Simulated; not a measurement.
# MgCdS2: how the settings move a single-point run

How sensitive is a single-point run of MgCdS2 to its settings? A reference run comes first, then four runs with altered input.

Computed with an electronic-structure code (reference: DFT, PBEsol, plane waves, PAW, unless a step's input says otherwise).

1 further run of the same task is left out (it didn't finish).

## Step 1: The starting structure

The structure is tetragonal, space group P4/mmm (No. 123). The conventional cell has a = 3.783 Å, b = 3.783 Å, c = 5.353 Å, α = 90.00°, β = 90.00°, γ = 90.00°. Mg (site symmetry 4/mmm) is surrounded by 6 S at 2.67 to 2.68 Å. Around Cd (site symmetry 4/mmm) lie 6 S at 2.67 to 2.68 Å. Around S (site symmetry 4/mmm) lie 4 Mg at 2.67 Å and 2 Cd at 2.68 Å. Around S (site symmetry 4/mmm) lie 4 Cd at 2.67 Å and 2 Mg at 2.68 Å.

Structure file:

```cif
data_structure
_symmetry_space_group_name_H-M 'P4/mmm'
_symmetry_Int_Tables_number 123
_cell_length_a 3.7830
_cell_length_b 3.7830
_cell_length_c 5.3525
_cell_angle_alpha 90.000
_cell_angle_beta 90.000
_cell_angle_gamma 90.000
_cell_volume 76.60
loop_
_atom_site_label
_atom_site_type_symbol
_atom_site_symmetry_multiplicity
_atom_site_Wyckoff_symbol
_atom_site_fract_x
_atom_site_fract_y
_atom_site_fract_z
_atom_site_occupancy
Mg1 Mg 1 d 0.50000 0.50000 0.50000 1
Cd1 Cd 1 a 0.00000 0.00000 0.00000 1
S1 S 1 b 0.00000 0.00000 0.50000 1
S2 S 1 c 0.50000 0.50000 0.00000 1
```

## Step 2: Reference

Contents of input.yaml:

```yaml
crystal:
  lattice:
    - [3.7829925624, 0.0, 0.0]
    - [0.0, 3.7829925624, 0.0]
    - [0.0, 0.0, 5.3525012337]
  atoms:
    - { symbol: Mg, position: [0.5, 0.5, 0.5] }
    - { symbol: Cd, position: [0.0, 0.0, 0.0] }
    - { symbol: S, position: [0.0, 0.0, 0.5] }
    - { symbol: S, position: [0.5, 0.5, 0.0] }
kpoints:
  mp_grid: { grid: [6, 6, 4] }
hamiltonian:
  xc: pbesol
scf:
  occupations: { method: fixed }
  n_extra_bands: 5
output:
  forces: true
  stress: true
  eigenvalues: true
  write_density: true
  write_potential: true
  elf: true
  volumetric_format: npy
```

The run is started by

```bash
$ dft run input.yaml --threads 4 --pin off --max-ram 4608MiB --backend cpu --events-out ev --progress --plain --runs-dir out
```

From the output:

```text
[...]
Basis set: ecut = 420 eV, 1465 PW (Γ), exchange–correlation on 54×54×72 points (8 copies of the dense FFT grid, shifted against one another)
[...]
k-points: 30 of 144
[...]
SCF iter   1: F=—  HF=-11869.881661 eV  |F-HF|=—  |Δ(HF+E_count)|=         —  Δρ=4.95e-3  dr2=2.40e-2  ethr=1.77e-3  ⟨swp⟩=4.7  Hψ=2808  notcnv=0  defer=86
preconditioner: auto → Resta (q_TF=auto, 2.468 Å⁻¹)  ε∞=4.8  [insulator: Δε(μ)=0.047 eV  Ē_g=11.113 eV  n_scr=20 (ndim 8)  ℏωp=21.6 eV  f_vac=0.000  ε∞_Penn≈4.8]
SCF iter   2: F=—  HF=-11869.875823 eV  |F-HF|=—  |Δ(HF+E_count)|=   5.84e-3  Δρ=1.97e-3  dr2=4.52e-3  ethr=5.71e-5  ⟨swp⟩=2.7  Hψ=1422  notcnv=0  defer=89
[...]
SCF iter   5: F=—  HF=-11869.874830 eV  |F-HF|=—  |Δ(HF+E_count)|=   1.30e-4  Δρ=3.19e-5  dr2=6.47e-7  ethr=6.93e-8  ⟨swp⟩=2.3  Hψ=1192  notcnv=0  defer=30
SCF iter   6: F=-11869.874830 eV  HF=-11869.874830 eV  |F-HF|=6.10e-9  |Δ(HF+E_count)|=   3.91e-7  Δρ=5.68e-6  dr2=3.34e-8  ethr=2.38e-10  ⟨swp⟩=12.9  Hψ=5948  notcnv=0
[...]
SCF converged after 6 iterations
Free energy (F): -11869.874830 eV
[...]
E sigma→0 (E₀):  -11869.874830 eV
Fermi energy:    8.416896 eV
[...]
  P = ⅓ Tr σ = -1.7922 GPa (-17.922 kbar)
[...]
```

It took 1.8 s on 4 threads of Intel Xeon Platinum 8375C at 2.90GHz (Ice Lake), shared host; peak memory 0.47 GiB.

## Step 3: Changing settings: xc lda

Changes to input.yaml since step 2:

```diff
@@ -13,3 +13,3 @@
 hamiltonian:
-  xc: pbesol
+  xc: lda
 scf:
@@ -21,5 +21 @@
   eigenvalues: true
-  write_density: true
-  write_potential: true
-  elf: true
-  volumetric_format: npy
```

The run is started by

```bash
$ dft run input.yaml --threads 4 --pin off --max-ram 4608MiB --backend cpu --events-out ev --progress --plain --runs-dir out
```

The program printed (excerpt; [...] marks lines left out):

```text
Warning: RAYON_NUM_THREADS=4 ignored (pool sized by the plan → 4); use --threads N
scf.n_extra_bands = 5 over 21 filled bands (N_el = 42.0): the run solves 26 bands
[...]
Pseudopotentials: kind: paw
Pseudopotential: Mg, paw, valence charge 10, recommended cutoff 420 eV (normal), Mg.paw
Pseudopotential: Cd, paw, valence charge 20, recommended cutoff 420 eV (normal), Cd.paw
Pseudopotential: S, paw, valence charge 6, recommended cutoff 420 eV (normal), S.paw
Functional definition: SPW92
[...]
Crystal: 4 atoms, lattice volume = 76.600 Å³
Basis set: ecut = 420 eV, 1465 PW (Γ)
Bands: 26, of which v1, the nominal top of the filled ones, is band 21 counted from 1 (20 counted from 0)
Symmetry: 16 space group operations
Space group: P4/mmm (ITA 123), of the structure as read, at distance tolerance 4.2e-5 Å
k-points: 30 of 144
[...]
SCF iter   1: F=—  HF=-11762.543674 eV  |F-HF|=—  |Δ(HF+E_count)|=         —  Δρ=7.98e-3  dr2=3.67e-2  ethr=1.77e-3  ⟨swp⟩=4.7  Hψ=2826  notcnv=0  defer=86
[...]
SCF iter   6: F=-11762.529283 eV  HF=-11762.529283 eV  |F-HF|=6.73e-8  |Δ(HF+E_count)|=   4.27e-7  Δρ=8.16e-6  dr2=8.61e-8  ethr=2.38e-10  ⟨swp⟩=8.0  Hψ=4436  notcnv=0
[...]
SCF converged after 6 iterations
Free energy (F): -11762.529283 eV
[...]
E sigma→0 (E₀):  -11762.529283 eV
Fermi energy:    8.263749 eV
[...]
--- Forces (eV/Å), atoms counted from 1 ---
  atom   1  Mg     0.00000000    -0.00000000    -0.00000000
  atom   2  Cd    -0.00000000    -0.00000000    -0.00000000
  atom   3  S      0.00000000    -0.00000000     0.00000000
  atom   4  S     -0.00000000    -0.00000000    -0.00000000
[...]
--- Stress (GPa, compression-positive) ---
       -4.205266       0.000000      -0.000000
        0.000000      -4.205266       0.000000
       -0.000000       0.000000      -4.231597
  P = ⅓ Tr σ = -4.2140 GPa (-42.140 kbar)
--- Band table (eV; the first three rows and the last of 30) ---
  k-point 0: bands = ["-93.2824", "-66.5761", "-54.4367", "-54.4352", "-54.4352", "-34.0018", "-34.0006", "-34.0006", "-4.8353", "-3.6228", "0.3099", "0.4767", "0.5785", "0.5785", "1.0398", "3.6200", "5.9224", "5.9224", "7.4650", "7.4690", "7.4690", "8.6544", "10.2895", "12.8154", [...]
[...]
```

Wall time 1.2 s (4 threads of Intel Xeon Platinum 8375C at 2.90GHz (Ice Lake), shared host); peak memory 0.45 GiB.

After a change of functional the difference of the totals has no physical meaning; the pressure goes from -1.8 to -4.2 GPa and the gap on the mesh closes (it was 0.09 eV). At this fixed cell a lower pressure means that this functional prefers a smaller volume than the reference.

## Step 4: Variant: occupations.method fermi_dirac, occupations.width 0.5

Changes to input.yaml since step 2:

```diff
@@ -15,3 +15,3 @@
 scf:
-  occupations: { method: fixed }
+  occupations: { method: fermi_dirac, width: 0.5 }
   n_extra_bands: 5
@@ -21,5 +21 @@
   eigenvalues: true
-  write_density: true
-  write_potential: true
-  elf: true
-  volumetric_format: npy
```

The run is started by

```bash
$ dft run input.yaml --threads 4 --pin off --max-ram 4608MiB --backend cpu --events-out ev --progress --plain --runs-dir out
```

The program printed (excerpt; [...] marks lines left out):

```text
Warning: RAYON_NUM_THREADS=4 ignored (pool sized by the plan → 4); use --threads N
scf.n_extra_bands = 5 over 21 filled bands (N_el = 42.0): the run solves 26 bands
[...]
Pseudopotentials: kind: paw
Pseudopotential: Mg, paw, valence charge 10, recommended cutoff 420 eV (normal), Mg.paw
Pseudopotential: Cd, paw, valence charge 20, recommended cutoff 420 eV (normal), Cd.paw
Pseudopotential: S, paw, valence charge 6, recommended cutoff 420 eV (normal), S.paw
Functional definition: PBEsol
[...]
Crystal: 4 atoms, lattice volume = 76.600 Å³
Basis set: ecut = 420 eV, 1465 PW (Γ), exchange–correlation on 54×54×72 points (8 copies of the dense FFT grid, shifted against one another)
Bands: 26, of which v1, the nominal top of the filled ones, is band 21 counted from 1 (20 counted from 0)
Symmetry: 16 space group operations
Space group: P4/mmm (ITA 123), of the structure as read, at distance tolerance 4.2e-5 Å
[...]
SCF iter   1: F=—  HF=-11870.020465 eV  |F-HF|=—  |Δ(HF+E_count)|=         —  Δρ=6.79e-3  dr2=4.63e-2  ethr=1.77e-3  ⟨swp⟩=5.2  Hψ=3077  notcnv=0
[...]
SCF iter   7: F=-11870.006642 eV  HF=-11870.006642 eV  |F-HF|=2.59e-8  |Δ(HF+E_count)|=   7.96e-9  Δρ=4.34e-6  dr2=3.30e-8  ethr=2.38e-10  ⟨swp⟩=4.4  Hψ=2765  notcnv=0
[...]
SCF converged after 7 iterations
Free energy (F): -11870.006642 eV
[...]
E sigma→0 (E₀):  -11869.804045 eV
Entropy (-TS):   -0.405193 eV (-101.298 meV/atom)
Fermi energy:    9.331317 eV
[...]
--- Forces (eV/Å), atoms counted from 1 ---
  atom   1  Mg     0.00000000    -0.00000000    -0.00000000
  atom   2  Cd     0.00000000    -0.00000000    -0.00000000
  atom   3  S      0.00000000    -0.00000000     0.00000000
  atom   4  S      0.00000000    -0.00000000    -0.00000000
[...]
--- Stress (GPa, compression-positive) ---
       -1.324549       0.000000      -0.000000
        0.000000      -1.324549       0.000000
       -0.000000       0.000000      -1.236799
  P = ⅓ Tr σ = -1.2953 GPa (-12.953 kbar)
--- Band table (eV; the first three rows and the last of 30) ---
[... band rows left out ...]
[...]
```

Run time: 1.1 s. Hardware: 4 threads of Intel Xeon Platinum 8375C at 2.90GHz (Ice Lake), shared host; peak memory 0.46 GiB.

Changing the smearing moves the energy by +17.7 meV/atom (σ→0 values), and the pressure goes from -1.8 to -1.3 GPa and the gap on the mesh goes from 0.09 to 0.15 eV.

## Step 5: Variant: occupations.method gaussian, occupations.width 0.2

Changes to input.yaml since step 2:

```diff
@@ -15,3 +15,3 @@
 scf:
-  occupations: { method: fixed }
+  occupations: { method: gaussian, width: 0.2 }
   n_extra_bands: 5
@@ -21,5 +21 @@
   eigenvalues: true
-  write_density: true
-  write_potential: true
-  elf: true
-  volumetric_format: npy
```

The run is started by

```bash
$ dft run input.yaml --threads 4 --pin off --max-ram 4608MiB --backend cpu --events-out ev --progress --plain --runs-dir out
```

The program printed (excerpt; [...] marks lines left out):

```text
Warning: RAYON_NUM_THREADS=4 ignored (pool sized by the plan → 4); use --threads N
scf.n_extra_bands = 5 over 21 filled bands (N_el = 42.0): the run solves 26 bands
[...]
Pseudopotentials: kind: paw
Pseudopotential: Mg, paw, valence charge 10, recommended cutoff 420 eV (normal), Mg.paw
Pseudopotential: Cd, paw, valence charge 20, recommended cutoff 420 eV (normal), Cd.paw
Pseudopotential: S, paw, valence charge 6, recommended cutoff 420 eV (normal), S.paw
Functional definition: PBEsol
[...]
Crystal: 4 atoms, lattice volume = 76.600 Å³
Basis set: ecut = 420 eV, 1465 PW (Γ), exchange–correlation on 54×54×72 points (8 copies of the dense FFT grid, shifted against one another)
Bands: 26, of which v1, the nominal top of the filled ones, is band 21 counted from 1 (20 counted from 0)
Symmetry: 16 space group operations
Space group: P4/mmm (ITA 123), of the structure as read, at distance tolerance 4.2e-5 Å
[...]
SCF iter   1: F=—  HF=-11869.884103 eV  |F-HF|=—  |Δ(HF+E_count)|=         —  Δρ=5.16e-3  dr2=2.58e-2  ethr=1.77e-3  ⟨swp⟩=5.2  Hψ=3109  notcnv=0
[...]
SCF iter   6: F=-11869.876756 eV  HF=-11869.876756 eV  |F-HF|=1.90e-8  |Δ(HF+E_count)|=   4.57e-7  Δρ=6.81e-6  dr2=5.25e-8  ethr=2.38e-10  ⟨swp⟩=8.5  Hψ=3644  notcnv=0
[...]
SCF converged after 6 iterations
Free energy (F): -11869.876756 eV
[...]
E sigma→0 (E₀):  -11869.874992 eV
Entropy (-TS):   -0.003528 eV (-0.882 meV/atom)
Fermi energy:    8.581022 eV
[...]
--- Forces (eV/Å), atoms counted from 1 ---
  atom   1  Mg     0.00000000    -0.00000000    -0.00000000
  atom   2  Cd    -0.00000000    -0.00000000     0.00000000
  atom   3  S      0.00000000    -0.00000000     0.00000000
  atom   4  S     -0.00000000    -0.00000000    -0.00000000
[...]
--- Stress (GPa, compression-positive) ---
       -1.800621       0.000000      -0.000000
        0.000000      -1.800621       0.000000
       -0.000000       0.000000      -1.791176
  P = ⅓ Tr σ = -1.7975 GPa (-17.975 kbar)
--- Band table (eV; the first three rows and the last of 30) ---
[... band rows left out ...]
[...]
```

Run time: 0.93 s. Hardware: 4 threads of Intel Xeon Platinum 8375C at 2.90GHz (Ice Lake), shared host; peak memory 0.46 GiB.

Changing the smearing leaves the energy as it was (0.0 meV/atom).

## Step 6: Changed: occupations.method gaussian, occupations.width 0.001

Changes to input.yaml since step 2:

```diff
@@ -15,3 +15,3 @@
 scf:
-  occupations: { method: fixed }
+  occupations: { method: gaussian, width: 0.001 }
   n_extra_bands: 5
@@ -21,5 +21 @@
   eigenvalues: true
-  write_density: true
-  write_potential: true
-  elf: true
-  volumetric_format: npy
```

The run is started by

```bash
$ dft run input.yaml --threads 4 --pin off --max-ram 4608MiB --backend cpu --events-out ev --progress --plain --runs-dir out
```

The program printed (excerpt; [...] marks lines left out):

```text
Warning: RAYON_NUM_THREADS=4 ignored (pool sized by the plan → 4); use --threads N
scf.n_extra_bands = 5 over 21 filled bands (N_el = 42.0): the run solves 26 bands
[...]
Pseudopotentials: kind: paw
Pseudopotential: Mg, paw, valence charge 10, recommended cutoff 420 eV (normal), Mg.paw
Pseudopotential: Cd, paw, valence charge 20, recommended cutoff 420 eV (normal), Cd.paw
Pseudopotential: S, paw, valence charge 6, recommended cutoff 420 eV (normal), S.paw
Functional definition: PBEsol
[...]
Crystal: 4 atoms, lattice volume = 76.600 Å³
Basis set: ecut = 420 eV, 1465 PW (Γ), exchange–correlation on 54×54×72 points (8 copies of the dense FFT grid, shifted against one another)
Bands: 26, of which v1, the nominal top of the filled ones, is band 21 counted from 1 (20 counted from 0)
Symmetry: 16 space group operations
Space group: P4/mmm (ITA 123), of the structure as read, at distance tolerance 4.2e-5 Å
k-points: 30 of 144
[...]
SCF iter   1: F=—  HF=-11869.881616 eV  |F-HF|=—  |Δ(HF+E_count)|=         —  Δρ=4.94e-3  dr2=2.39e-2  ethr=1.77e-3  ⟨swp⟩=6.5  Hψ=3415  notcnv=0
[...]
SCF iter   6: F=-11869.874830 eV  HF=-11869.874830 eV  |F-HF|=3.83e-9  |Δ(HF+E_count)|=   3.87e-7  Δρ=5.52e-6  dr2=2.95e-8  ethr=2.38e-10  ⟨swp⟩=8.7  Hψ=3372  notcnv=0
[...]
SCF converged after 6 iterations
Free energy (F): -11869.874830 eV
[...]
E sigma→0 (E₀):  -11869.874830 eV
Fermi energy:    8.463655 eV
[...]
--- Forces (eV/Å), atoms counted from 1 ---
  atom   1  Mg     0.00000000    -0.00000000    -0.00000000
  atom   2  Cd    -0.00000000    -0.00000000     0.00000000
  atom   3  S      0.00000000     0.00000000     0.00000000
  atom   4  S     -0.00000000    -0.00000000    -0.00000000
[...]
--- Stress (GPa, compression-positive) ---
       -1.784002       0.000000      -0.000000
        0.000000      -1.784002       0.000000
       -0.000000       0.000000      -1.808619
  P = ⅓ Tr σ = -1.7922 GPa (-17.922 kbar)
--- Band table (eV; the first three rows and the last of 30) ---
[... band rows left out ...]
[...]
```

Run time: 1.6 s. Hardware: 4 threads of Intel Xeon Platinum 8375C at 2.90GHz (Ice Lake), shared host; peak memory 0.46 GiB.

The changed input (smearing) leaves the energy the same to the digits printed.

## Step 7: All runs together

```csv
run,ending,energy change,pressure (GPa),gap (eV),force (eV/Å),cycles,time
reference,converged,0,-1.8,0.09,0.00,6,1.8 s
1: xc lda,converged,not comparable,-4.2,0.00,0.00,6,1.2 s
"2: occupations.method fermi_dirac, occupations.width 0.5",converged,+17.7 meV/atom (σ→0),-1.3,0.15,0.00,7,1.1 s
"3: occupations.method gaussian, occupations.width 0.2",converged,0.0 meV/atom (σ→0),-1.8,0.10,0.00,6,0.93 s
"4: occupations.method gaussian, occupations.width 0.001",converged,0.0 meV/atom (σ→0),-1.8,0.09,0.00,6,1.6 s
```

Times don't compare one to one where runs were asked for different outputs or read a saved state (see the inputs); cycles may leave out searches for a lower state.

Residual by cycle in the longest SCF loop of each run; runs are numbered as in the table. The quantity is the density residual dr2, in eV.

```csv
cycle,reference,run 1,run 2,run 3,run 4
1,0.024,0.0367,0.0463,0.0258,0.0239
2,0.00452,0.00714,0.0127,0.00471,0.00455
3,2.5e-4,6.2e-4,3.3e-4,2.4e-4,2.5e-4
4,2.9e-5,3.2e-5,3.8e-5,2.9e-5,2.9e-5
5,6.5e-7,2.1e-6,2.3e-6,7.0e-7,6.7e-7
6,3.3e-8,8.6e-8,2.4e-7,5.3e-8,2.9e-8
7,-,-,3.3e-8,-,-
```

**Reading.** Of the converged runs whose energies compare with the reference's, «occupations.method fermi_dirac, occupations.width 0.5» moves the energy most (+17.7 meV/atom). Run 1 forced a fixed filling on bands that overlap, as the log warns, so it is not on the ground state.
